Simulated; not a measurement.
# C₃H₁₃BOSi: single points with varied inputs, part 2 of 2

Gaussian basis; the settings change from run to run. The steps go on from the part before.

### Step 6. r2SCAN/cc-pVTZ-DK

Set apart from the defaults: a grid of angular degree 47, D3(BJ) with three-body dispersion, high accuracy.

in.yaml reads:

```yaml
crystal:
  periodic: [false, false, false]
  atoms:
    - {symbol: C, position_ang: [-0.558515, -1.480722, 0.492000]}
    - {symbol: B, position_ang: [0.371763, -0.671344, -0.492628]}
    - {symbol: C, position_ang: [1.933713, -0.692715, -0.259580]}
    - {symbol: C, position_ang: [-0.192078, -0.221499, -1.892076]}
    - {symbol: O, position_ang: [0.121148, 1.445016, 0.544225]}
    - {symbol: Si, position_ang: [-1.270252, 1.884867, 1.330242]}
    - {symbol: H, position_ang: [-1.613128, -1.193315, 0.451125]}
    - {symbol: H, position_ang: [-0.521776, -2.532726, 0.174805]}
    - {symbol: H, position_ang: [-0.226932, -1.467636, 1.533886]}
    - {symbol: H, position_ang: [2.460469, 0.136834, -0.740000]}
    - {symbol: H, position_ang: [2.322606, -1.607108, -0.728742]}
    - {symbol: H, position_ang: [2.231201, -0.748317, 0.792415]}
    - {symbol: H, position_ang: [0.396096, 0.565058, -2.370546]}
    - {symbol: H, position_ang: [-0.152791, -1.093383, -2.560572]}
    - {symbol: H, position_ang: [-1.239371, 0.090726, -1.861901]}
    - {symbol: H, position_ang: [0.955599, 1.535544, 1.007641]}
    - {symbol: H, position_ang: [-1.444916, 1.120760, 2.592719]}
    - {symbol: H, position_ang: [-2.371711, 1.589879, 0.388702]}
    - {symbol: H, position_ang: [-1.243126, 3.335782, 1.654683]}
basis:
  gaussian: {orbitals: cc-pVTZ-DK, final_grid: {core_spheres: 20, valence_spheres: 16, degree: 47}}
hamiltonian: {xc: {name: r2SCAN}, dispersion: d3bjatm}
accuracy: high
output: {forces: true}
```

Run with:

```bash
> dft run in.yaml --threads 4 --pin off --events-out ev --progress --plain --max-ram 11315MiB
```

What it wrote (excerpt; [...] marks lines left out):

```text
Functional definition: r2SCAN
  name "r2SCAN"
  cite "Furness, Kaplan, Ning, Perdew & Sun, J. Phys. Chem. Lett. 11, 8208 (2020) doi:10.1021/acs.jpclett.0c02405"
  cite "Furness, Kaplan, Ning, Perdew & Sun, J. Phys. Chem. Lett. 11, 9248 (2020) doi:10.1021/acs.jpclett.0c03077"
  parent r2scan
[...]
6746 factors; integrals over basis functions are off by at most 1.7e-8 eV
[...]
mean field -13943.10816524 eV, -512.3997740944 hartree, gradient 6.3e-8 eV, S^2 0.000000; 0 other end points of the search recorded, 0 dependent functions left out
[...]
reference -13943.10816646 eV, -512.3997741391 hartree; 29, 29 occupied and 337, 337 virtual orbitals, 6746 factors
Total energy: -13943.23851184 eV, -512.4045642437 hartree
Relativity: scalar
Atom 0 at    -0.558515    -1.480722     0.492000 Å, force    -0.006149     0.010630     0.011807 eV/Å
[...]
Atom 9 at     2.460469     0.136834    -0.740000 Å, force     0.000510    -0.017536     0.008330 eV/Å
Atom 10 at     2.322606    -1.607108    -0.728742 Å, force     0.003946     0.018019     0.009235 eV/Å
Atom 11 at     2.231201    -0.748317     0.792415 Å, force     0.004219     0.000001    -0.017624 eV/Å
Atom 12 at     0.396096     0.565058    -2.370546 Å, force    -0.011846    -0.016427    -0.003996 eV/Å
Atom 13 at    -0.152791    -1.093383    -2.560572 Å, force    -0.006097     0.020723     0.004210 eV/Å
Atom 14 at    -1.239371     0.090726    -1.861901 Å, force     0.014931    -0.009363    -0.011361 eV/Å
Atom 15 at     0.955599     1.535544     1.007641 Å, force     0.063071     0.002435     0.038856 eV/Å
Atom 16 at    -1.444916     1.120760     2.592719 Å, force    -0.017725    -0.007019     0.013847 eV/Å
Atom 17 at    -2.371711     1.589879     0.388702 Å, force     0.000422    -0.002555    -0.006885 eV/Å
Atom 18 at    -1.243126     3.335782     1.654683 Å, force    -0.009479     0.013583     0.002467 eV/Å
Dipole moment:     0.095616     0.183388     0.253397 e Å
```

Wall time 53 s (4 threads of Arm Neoverse V1, shared host); peak memory 4.6 GiB.

Largest force 0.274 eV/Å, dipole 1.57 D.

### Step 7. PBE/def2-TZVPP

Set apart from the defaults: D3(BJ) dispersion, high accuracy.

in.yaml, as its differences from that of step 6:

```diff
@@ -23,5 +23,4 @@
 basis:
-  gaussian: {orbitals: cc-pVTZ-DK, final_grid: {core_spheres: 20, valence_spheres: 16, degree: 47}}
-hamiltonian: {xc: {name: r2SCAN}, dispersion: d3bjatm}
+  gaussian: {orbitals: def2-TZVPP}
+hamiltonian: {xc: {name: PBE}, dispersion: d3bj}
 accuracy: high
-output: {forces: true}
```

Same command.

What it wrote:

```text
Functional definition: PBE
  name "PBE"
  cite "Perdew, Burke & Ernzerhof, Phys. Rev. Lett. 77, 3865 (1996) doi:10.1103/PhysRevLett.77.3865"
  parent pbe
  parameter kappa = 0.804
  parameter beta = 0.06672455060314922
  exchange = pbe_x(kappa = kappa, mu = beta*pi^2/3)
  correlation = pbe_c(beta = beta)
6917 factors; integrals over basis functions are off by at most 4.7e-8 eV
mean field evaluation 1: about -13889.3597 eV, gradient 1.1e2 eV
mean field evaluation 2: about -13820.2535 eV, gradient 2.0e2 eV
mean field evaluation 4: about -13914.9414 eV, gradient 1.8e1 eV
mean field evaluation 8: about -13915.5776 eV, gradient 2.8e-1 eV
mean field evaluation 16: about -13915.5778 eV, gradient 1.2e-4 eV
mean field -13915.57781024 eV, -511.3880522090 hartree, gradient 2.8e-8 eV, S^2 0.000000; 0 other end points of the search recorded, 0 dependent functions left out
reference -13915.57781561 eV, -511.3880524061 hartree; 29, 29 occupied and 350, 350 virtual orbitals, 6917 factors
Total energy: -13916.00081722 eV, -511.4035974288 hartree
```

Wall time 45 s (4 threads of Arm Neoverse V1, shared host); peak memory 4.9 GiB.

### Step 8. BHLYP/cc-pVTZ

in.yaml, as its differences from that of step 7:

```diff
@@ -23,4 +23,3 @@
 basis:
-  gaussian: {orbitals: def2-TZVPP}
-hamiltonian: {xc: {name: PBE}, dispersion: d3bj}
-accuracy: high
+  gaussian: {orbitals: cc-pVTZ}
+hamiltonian: {xc: {name: BHLYP}}
```

Launched as before.

What it wrote:

```text
Functional definition: BHLYP
  name "BHLYP"
  cite "Becke, J. Chem. Phys. 98, 1372 (1993) doi:10.1063/1.464304"
  cite "Becke, Phys. Rev. A 38, 3098 (1988) doi:10.1103/PhysRevA.38.3098"
  cite "Lee, Yang & Parr, Phys. Rev. B 37, 785 (1988) doi:10.1103/PhysRevB.37.785"
  parameter a = 0.5
  exchange = (1 - a)*b88_x + a*exact_x
  correlation = lyp_c
2094 factors; their error is unknown
mean field evaluation 1: about -13913.2647 eV, gradient 7.4e1 eV
mean field evaluation 2: about -13913.8772 eV, gradient 7.2e1 eV
mean field evaluation 4: about -13924.5859 eV, gradient 2.6e0 eV
mean field evaluation 8: about -13924.5952 eV, gradient 1.5e-2 eV
mean field evaluation 16: about -13924.6787 eV, gradient 1.6e-5 eV
mean field -13924.67868496 eV, -511.7225031861 hartree, gradient 1.6e-5 eV, S^2 0.000000; 0 other end points of the search recorded, 0 dependent functions left out
reference -13924.67892050 eV, -511.7225118421 hartree; 29, 29 occupied and 337, 337 virtual orbitals, 2094 factors
Total energy: -13924.67892050 eV, -511.7225118421 hartree
```

Run time: 6 s. Hardware: 4 threads of Arm Neoverse V1, shared host; peak memory 1 GiB.

### Step 9. B97M-V/STO-3G

This run has atoms shaken by 0.08 Å.

in.yaml reads:

```yaml
crystal:
  periodic: [false, false, false]
  atoms:
    - {symbol: C, position_ang: [-0.501759, -1.457611, 0.456237]}
    - {symbol: B, position_ang: [0.297092, -0.638880, -0.528902]}
    - {symbol: C, position_ang: [1.866354, -0.676747, -0.314916]}
    - {symbol: C, position_ang: [-0.182752, -0.127312, -1.891827]}
    - {symbol: O, position_ang: [0.143937, 1.652801, 0.479312]}
    - {symbol: Si, position_ang: [-1.332818, 1.932304, 1.375233]}
    - {symbol: H, position_ang: [-1.622872, -1.278922, 0.369611]}
    - {symbol: H, position_ang: [-0.553776, -2.378974, 0.282562]}
    - {symbol: H, position_ang: [-0.218618, -1.487594, 1.508577]}
    - {symbol: H, position_ang: [2.544534, 0.312698, -0.548996]}
    - {symbol: H, position_ang: [2.142836, -1.570549, -0.679213]}
    - {symbol: H, position_ang: [2.285864, -0.767877, 0.941362]}
    - {symbol: H, position_ang: [0.422578, 0.580912, -2.366749]}
    - {symbol: H, position_ang: [-0.121724, -1.131473, -2.433530]}
    - {symbol: H, position_ang: [-1.247185, 0.102923, -1.810277]}
    - {symbol: H, position_ang: [1.035897, 1.509737, 1.125098]}
    - {symbol: H, position_ang: [-1.593522, 1.100172, 2.696389]}
    - {symbol: H, position_ang: [-2.444378, 1.672547, 0.426306]}
    - {symbol: H, position_ang: [-1.378531, 3.210386, 1.529565]}
basis:
  gaussian: {orbitals: STO-3G}
hamiltonian: {xc: {name: B97M-V}}
```

The command is unchanged.

What it wrote (excerpt; [...] marks lines left out):

```text
Functional definition: B97M-V
  name "B97M-V"
  cite "Mardirossian & Head-Gordon, J. Chem. Phys. 142, 074111 (2015) doi:10.1063/1.4907719"
  cite "Becke, J. Chem. Phys. 107, 8554 (1997) doi:10.1063/1.475007"
  cite "Vydrov & Van Voorhis, J. Chem. Phys. 133, 244103 (2010) doi:10.1063/1.3521275"
  # Of w^i u^j: cxij and so on, Table III.
[...]
  gx(w, u) = cx00 + cx01*u + cx02*u^2 + (cx10 + cx11*u)*w
  gss(w, u) = css00 + css02*u^2 + css10*w + (css32*w^3 + css42*w^4)*u^2
  gos(w, u) = cos00 + cos01*u + cos03*u^3 + cos10*w + cos32*w^3*u^2
[...]
      + integral(e_c_pw_mod_opposite_spin*gos(b97_w_opposite, b97_u_opposite)) + vv10(b, c)
624 factors; integrals over basis functions are off by at most 1.0e-4 eV
[...]
mean field -13754.19243725 eV, -505.4572491426 hartree, gradient 8.4e-5 eV, S^2 0.000000; 0 other end points of the search recorded, 0 dependent functions left out
reference -13754.19248380 eV, -505.4572508533 hartree; 29, 29 occupied and 18, 18 virtual orbitals, 624 factors
Total energy: -13754.19248380 eV, -505.4572508533 hartree
```

Wall time 4.2 s (4 threads of Arm Neoverse V1, shared host).

### Step 10. SVWN5/6-31++G**

in.yaml reads:

```yaml
crystal:
  periodic: [false, false, false]
  atoms:
    - {symbol: C, position_ang: [-0.558515, -1.480722, 0.492000]}
    - {symbol: B, position_ang: [0.371763, -0.671344, -0.492628]}
    - {symbol: C, position_ang: [1.933713, -0.692715, -0.259580]}
    - {symbol: C, position_ang: [-0.192078, -0.221499, -1.892076]}
    - {symbol: O, position_ang: [0.121148, 1.445016, 0.544225]}
    - {symbol: Si, position_ang: [-1.270252, 1.884867, 1.330242]}
    - {symbol: H, position_ang: [-1.613128, -1.193315, 0.451125]}
    - {symbol: H, position_ang: [-0.521776, -2.532726, 0.174805]}
    - {symbol: H, position_ang: [-0.226932, -1.467636, 1.533886]}
    - {symbol: H, position_ang: [2.460469, 0.136834, -0.740000]}
    - {symbol: H, position_ang: [2.322606, -1.607108, -0.728742]}
    - {symbol: H, position_ang: [2.231201, -0.748317, 0.792415]}
    - {symbol: H, position_ang: [0.396096, 0.565058, -2.370546]}
    - {symbol: H, position_ang: [-0.152791, -1.093383, -2.560572]}
    - {symbol: H, position_ang: [-1.239371, 0.090726, -1.861901]}
    - {symbol: H, position_ang: [0.955599, 1.535544, 1.007641]}
    - {symbol: H, position_ang: [-1.444916, 1.120760, 2.592719]}
    - {symbol: H, position_ang: [-2.371711, 1.589879, 0.388702]}
    - {symbol: H, position_ang: [-1.243126, 3.335782, 1.654683]}
basis:
  gaussian: {orbitals: "6-31++G**"}
hamiltonian: {xc: {name: SVWN5}}
```

The command is unchanged.

What it wrote:

```text
Functional definition: SVWN5
  name "SVWN5"
  cite "Dirac, Proc. Camb. Phil. Soc. 26, 376 (1930) doi:10.1017/S0305004100016108"
  cite "Slater, Phys. Rev. 81, 385 (1951) doi:10.1103/PhysRev.81.385"
  cite "Vosko, Wilk & Nusair, Can. J. Phys. 58, 1200 (1980) doi:10.1139/p80-159"
  exchange = slater_x
  correlation = vwn5_c
1964 factors; their error is unknown
mean field evaluation 1: about -13807.9977 eV, gradient 1.2e2 eV
mean field evaluation 2: about -13613.8600 eV, gradient 2.6e2 eV
mean field evaluation 4: about -13838.6678 eV, gradient 1.3e1 eV
mean field evaluation 8: about -13839.1522 eV, gradient 2.2e-1 eV
mean field evaluation 16: about -13839.0443 eV, gradient 4.8e-4 eV
mean field -13839.04429294 eV, -508.5754973243 hartree, gradient 8.4e-5 eV, S^2 0.000000; 0 other end points of the search recorded, 0 dependent functions left out
reference -13839.04439692 eV, -508.5755011454 hartree; 29, 29 occupied and 167, 167 virtual orbitals, 1964 factors
Total energy: -13839.04439692 eV, -508.5755011454 hartree
```

It took 1.6 s on 4 threads of Arm Neoverse V1, shared host.

### Step 11. The runs in one table

```
             level  charge  multiplicity  geometry  functions  energy (eV)   time
      BLYP/pcseg-2       0             1   relaxed        366   -13925.311   43 s
     SPW92/pcseg-2       1             2   relaxed        366   -13832.135   18 s
 BLYP/ANO-RCC-VTZP       0             1    shaken        366   -13944.430   14 s
wB97M-V/def2-TZVPP       0             1   relaxed        379   -13924.319   26 s
 r2SCAN/cc-pVTZ-DK       0             1   relaxed        366   -13943.239   53 s
    PBE/def2-TZVPP       0             1   relaxed        379   -13916.001   45 s
     BHLYP/cc-pVTZ       0             1   relaxed        366   -13924.679    6 s
     B97M-V/STO-3G       0             1    shaken         47   -13754.192  4.2 s
   SVWN5/6-31++G**       0             1   relaxed        196   -13839.044  1.6 s
```

### Step 12. What came out

What follows sums up all 2 parts.

| quantity | value |
| --- | --- |
| runs | 9 |
| quickest | SVWN5/6-31++G**, 1.6 s |
| slowest | r2SCAN/cc-pVTZ-DK, 53 s |
| spread of total energies, same state and geometry | 104.2 eV |
| dipole, same state and geometry | 1.57 to 1.61 D |

In words: r2SCAN/cc-pVTZ-DK took 33 times as long as SVWN5/6-31++G**. The jobs differ in tasks and options as well as level. The totals spread over 104 eV; they can't be compared across methods or bases. Some of these runs are scalar-relativistic and others not, which shifts the totals of all-electron atoms past neon by several eV an atom and more; core potentials, where a basis has them, take the core out of the total altogether. At the PBE0-D4/def2-TZVP geometry and in the same state, the sound runs without point charges leave forces up to 0.31 eV/Å (wB97M-V/def2-TZVPP), against 5.4 eV/Å where the atoms were moved.
